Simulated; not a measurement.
**AgI: stress in a strained cell**

AgI is deformed so: equal xx and yy strain of -2 %. What stress and forces result, by LAPW, PAW and all-electron datasets made for the crystal?

Program: an electronic-structure code. Level of theory: DFT PBEsol, scalar-relativistic. These are calculated values, not measurements.

### Step 1. Starting point

It takes space group Fm-3m (No. 225, cubic). Conventional cell: a = 6.067 Å, b = 6.067 Å, c = 6.067 Å, α = 90.00°, β = 90.00°, γ = 90.00°. Ag (site symmetry m-3m) is surrounded by 6 I at 3.03 Å. I (site symmetry m-3m) has 6 Ag at 3.03 Å as nearest neighbours.

Coordinates:

```
Ag I
1.0
     0.00000    3.03350    3.03350
     3.03350    0.00000    3.03350
     3.03350    3.03350    0.00000
Ag I
1 1
Direct
  0.00000 0.00000 0.00000
  0.50000 0.50000 0.50000
```

Atoms are numbered in the order of the input: Ag1, I2.

### Step 2. The deformed structure

Space group Fm-3m before, I4/mmm after.

### Step 3. Full-potential LAPW

Contents of input.yaml:

```yaml
crystal:
  lattice:
    - [0.0, 2.97283, 3.0335]
    - [2.97283, 0.0, 3.0335]
    - [2.97283, 2.97283, 0.0]
  atoms:
    - { symbol: Ag, position: [0.0, 0.0, 0.0] }
    - { symbol: I, position: [0.5, 0.5, 0.5] }
kpoints:
  mp_grid: { grid: [8, 8, 8] }
  band_path:
    path:
      - [0.0, 0.0, 0.0]
      - [0.0, 0.5, 0.5]
      - [0.25, 0.75, 0.5]
      - [0.0, 0.5, 0.0]
      - [0.0, 0.0, 0.0]
      - [0.5, 0.5, 0.0]
      - [0.37005, 0.62995, 0.0]
      - [-0.37005, 0.37005, 0.0]
      - [0.0, 0.0, 0.0]
    npoints: 5
scf:
  occupations: { method: fermi_dirac, width: 0.02 }
hamiltonian:
  xc: pbesol
  pseudopotentials: { kind: all_electron, lapw: { basis_error: 0.00025 } }
output:
  forces: true
  stress: true
  eigenvalues: true
```

On the command line:

```bash
$ dft run input.yaml --threads 1 --pin off --max-ram 3072MiB --backend cpu --events-out ev --progress --plain --runs-dir out
```

The program printed (excerpt; [...] marks lines left out):

```text
LAPW: plane waves up to 8.122 Å⁻¹, error target 2.5e-4 eV per atom; small_component_spin mean_spin; Ag in spheres of 1.507 Å, 19 of its electrons in bands, Dirac shells []; I in spheres of 1.466 Å, 25 of its electrons in bands, Dirac shells []
[...]
Pseudopotentials: kind: all_electron
Pseudopotential: Ag, LAPW, valence charge 19, Koelling and Harmon's equation, gaussian nucleus
Pseudopotential: I, LAPW, valence charge 25, Koelling and Harmon's equation, gaussian nucleus
Functional definition: PBEsol
[...]
Crystal: 2 atoms, lattice volume = 53.618 Å³
Basis set: ecut = 251.3290216397852 eV, 531 PW (Γ), exchange–correlation at level 2
Bands: 27, of which v1, the nominal top of the filled ones, is band 22 counted from 1 (21 counted from 0)
Symmetry: 16 space group operations
Space group: I4/mmm (ITA 139), of the structure as read, at distance tolerance 3.8e-5 Å
k-points: 59 of 512
[...]
SCF iter   1: F=—  HF=-338149.691159 eV  |F-HF|=—  |Δ(HF+E_count)|=         —  Δρ=1.08e-2  dr2=1.13e-1  ethr=2.54e-4  ⟨swp⟩=3.0  Hψ=10630  notcnv=0
[...]
SCF iter   7: F=-338149.582846 eV  HF=-338149.582846 eV  |F-HF|=2.33e-9  |Δ(HF+E_count)|=   3.18e-8  Δρ=1.35e-6  dr2=8.05e-10  ethr=1.33e-10  ⟨swp⟩=2.7  Hψ=4688  notcnv=0
[...]
NSCF: frozen V_eff on 41 k-points
SCF converged after 7 iterations
Free energy (F): -338149.582846 eV
[...]
E sigma→0 (E₀):  -338149.582845 eV
Entropy (-TS):   -0.000003 eV (-0.001 meV/atom)
Fermi energy:    12.182380 eV
[...]
--- Forces (eV/Å), atoms counted from 1 ---
  atom   1  Ag     0.00000000     0.00000000     0.00000000
  atom   2  I     -0.00000000    -0.00000000    -0.00000000
[...]
--- Stress (GPa, compression-positive) ---
        0.309669       0.000000       0.000000
        0.000000       0.309669       0.000000
        0.000000       0.000000      -0.494450
  P = ⅓ Tr σ = 0.0416 GPa (0.416 kbar)
--- Band table (eV; the first three rows and the last of 59) ---
[...]
```

It took 23 s on 1 thread of Intel Xeon Platinum 8375C at 2.90GHz (Ice Lake), shared host; peak memory 0.48 GiB.

Result: pressure 0.04 GPa; gap 0.29 eV, indirect from N to X.

### Step 4. PAW with frozen cores

Contents of input.yaml:

```yaml
crystal:
  lattice:
    - [0.0, 2.97283, 3.0335]
    - [2.97283, 0.0, 3.0335]
    - [2.97283, 2.97283, 0.0]
  atoms:
    - { symbol: Ag, position: [0.0, 0.0, 0.0] }
    - { symbol: I, position: [0.5, 0.5, 0.5] }
kpoints:
  mp_grid: { grid: [8, 8, 8] }
scf:
  occupations: { method: fermi_dirac, width: 0.02 }
hamiltonian:
  xc: pbesol
  pseudopotentials: { kind: paw }
output:
  forces: true
  stress: true
  eigenvalues: true
  efg: { contact_densities: true }
```

On the command line:

```bash
$ dft run input.yaml --threads 1 --pin off --max-ram 3072MiB --backend cpu --events-out ev --progress --plain --runs-dir out
```

The program printed (excerpt; [...] marks lines left out):

```text
Ag, I: output.efg is read without spin–orbit coupling, which moves field gradients at and beside such atoms by some per cent and up to a factor of two; PAW files take it under magnetization.noncollinear and magnetization.spin_orbit
[...]
Pseudopotentials: kind: paw
Pseudopotential: Ag, paw, valence charge 19, recommended cutoff 420 eV (normal)
Pseudopotential: I, paw, valence charge 17, recommended cutoff 420 eV (normal)
[... 1 set-up line as earlier in the session ...]
[...]
Crystal: 2 atoms, lattice volume = 53.618 Å³
Basis set: ecut = 420 eV, 1047 PW (Γ), exchange–correlation on 60×60×60 points (8 copies of the dense FFT grid, shifted against one another)
Bands: 22, of which v1, the nominal top of the filled ones, is band 18 counted from 1 (17 counted from 0)
[... 2 set-up lines as earlier in the session ...]
k-points: 59 of 512
[...]
Free energy (F): -14954.818072 eV
[...]
E sigma→0 (E₀):  -14954.818070 eV
Entropy (-TS):   -0.000003 eV (-0.001 meV/atom)
Fermi energy:    10.515347 eV
[...]
--- Forces (eV/Å), atoms counted from 1 ---
  atom   1  Ag    -0.00000000     0.00000000     0.00000000
  atom   2  I      0.00000000     0.00000000     0.00000000
[...]
--- Stress (GPa, compression-positive) ---
        0.301624       0.000000       0.000000
        0.000000       0.301624       0.000000
        0.000000      -0.000000      -0.502338
  P = ⅓ Tr σ = 0.0336 GPa (0.336 kbar)
--- PAW observables at the nuclei: V_zz in 10²¹ V/m², potentials from the cell's mean, atoms counted from 1 ---
  atom   1  Ag V_zz =    +0.906200   η = 0.0000   by run symmetry: allowed
            electrostatic potential = -7477.326945 V   contact ρ = 946953.051795 e/Å³
  atom   2  I  V_zz =    -2.797918   η = 0.0000   by run symmetry: allowed
            electrostatic potential = -8891.066729 V   contact ρ = 1601691.434397 e/Å³
--- Band table (eV; the first three rows and the last of 59) ---
[... band rows left out ...]
[...]
```

Wall time 4.6 s (1 thread of Intel Xeon Platinum 8375C at 2.90GHz (Ice Lake), shared host); peak memory 0.45 GiB.

Result: pressure 0.03 GPa; gap on the k mesh 0.29 eV; Vzz Ag1 0.91 (η = 0.00), I2 -2.80 (η = 0.00) (10²¹ V/m²).

### Step 5. All-electron PAW on datasets made for the crystal

Changes to input.yaml since step 4:

```diff
@@ -14,3 +14,3 @@
   xc: pbesol
-  pseudopotentials: { kind: paw }
+  pseudopotentials: { kind: all_electron, datasets: crystal }
 output:
```

On the command line:

```bash
$ dft run input.yaml --threads 1 --pin off --max-ram 3072MiB --backend cpu --events-out ev --progress --plain --runs-dir out
```

The program printed (excerpt; [...] marks lines left out):

```text
[...]
Ag, I: output.efg is read without spin–orbit coupling, which moves field gradients at and beside such atoms by some per cent and up to a factor of two; PAW files take it under magnetization.noncollinear and magnetization.spin_orbit
[...]
[... 1 set-up line as earlier in the session ...]
Pseudopotential: Ag, paw, valence charge 19, recommended cutoff 240 eV (normal), Koelling and Harmon's equation, gaussian nucleus
Pseudopotential: I, paw, valence charge 17, recommended cutoff 240 eV (normal), Koelling and Harmon's equation, gaussian nucleus
[... 1 set-up line as earlier in the session ...]
[...]
Crystal: 2 atoms, lattice volume = 53.618 Å³
Basis set: ecut = 240 eV, 459 PW (Γ), exchange–correlation on 48×48×48 points (8 copies of the dense FFT grid, shifted against one another)
Bands: 13, of which v1, the nominal top of the filled ones, is band 9 counted from 1 (8 counted from 0)
[...]
  atom   1  Ag    -0.00000000     0.00000000     0.00000000
  atom   2  I      0.00000000     0.00000000     0.00000000
[...]
--- Stress (GPa, compression-positive) ---
        0.309495       0.000000       0.000000
        0.000000       0.309495       0.000000
        0.000000       0.000000      -0.494771
  P = ⅓ Tr σ = 0.0414 GPa (0.414 kbar)
  It holds what live shells' own plane waves past their cutoff add
--- PAW observables at the nuclei: V_zz in 10²¹ V/m², potentials from the cell's mean, atoms counted from 1 ---
  atom   1  Ag V_zz =    +0.915168   η = 0.0000   by run symmetry: allowed
            electrostatic potential = -7475.380077 V   contact ρ = 946946.700413 e/Å³
  atom   2  I  V_zz =    -2.813094   η = 0.0000   by run symmetry: allowed
            electrostatic potential = -8889.053553 V   contact ρ = 1601485.527106 e/Å³
--- Band table (eV; the first three rows and the last of 59) ---
  k-point 0: bands = ["-1.4661", "8.4114", "8.4342", "8.4385", "8.4870", "8.4870", "10.3946", "10.3946", "10.4739", "12.9011", "19.9978"]
[...]
```

It took 9.1 s on 1 thread of Intel Xeon Platinum 8375C at 2.90GHz (Ice Lake), shared host; peak memory 0.55 GiB.

In short: pressure 0.04 GPa; gap on the k mesh 0.29 eV; Vzz Ag1 0.92 (η = 0.00), I2 -2.81 (η = 0.00) (10²¹ V/m²).

### Step 6. Stress and forces compared

Stress (GPa, compression positive):

```
          method    xx    yy     zz    yz    xz    xy
            LAPW  0.31  0.31  -0.49  0.00  0.00  0.00
             PAW  0.30  0.30  -0.50  0.00  0.00  0.00
crystal datasets  0.31  0.31  -0.49  0.00  0.00  0.00
```

| method | pressure (GPa) | gap on the k mesh (eV) | Vzz Ag1 (10²¹ V/m²) | Vzz I2 (10²¹ V/m²) | SCF cycles, all passes |
| --- | --- | --- | --- | --- | --- |
| LAPW | 0.04 | 0.29 | – | – | 7 |
| PAW | 0.03 | 0.29 | 0.91 | -2.80 | 6 |
| crystal datasets | 0.04 | 0.29 | 0.92 | -2.81 | 8 |

### Step 7. Results

| quantity | value |
| --- | --- |
| pressure | LAPW 0.04, PAW 0.03, crystal datasets 0.04 GPa |
| largest shear or deviatoric stress (LAPW) | 0.54 GPa |

What this shows: The largest part of the stress beyond the pressure is 0.54 GPa in size, in the zz component; the atoms are carried along and not relaxed. No run of the undeformed cell stands beside it, so the pressure holds what the given cell had before the change. PAW: stress within 0.01 GPa of LAPW. Crystal datasets: stress within 0.01 GPa of LAPW. Spin-orbit coupling is left out, though the cell holds I; in elements this heavy it can shift bands and gaps by tenths of an eV.
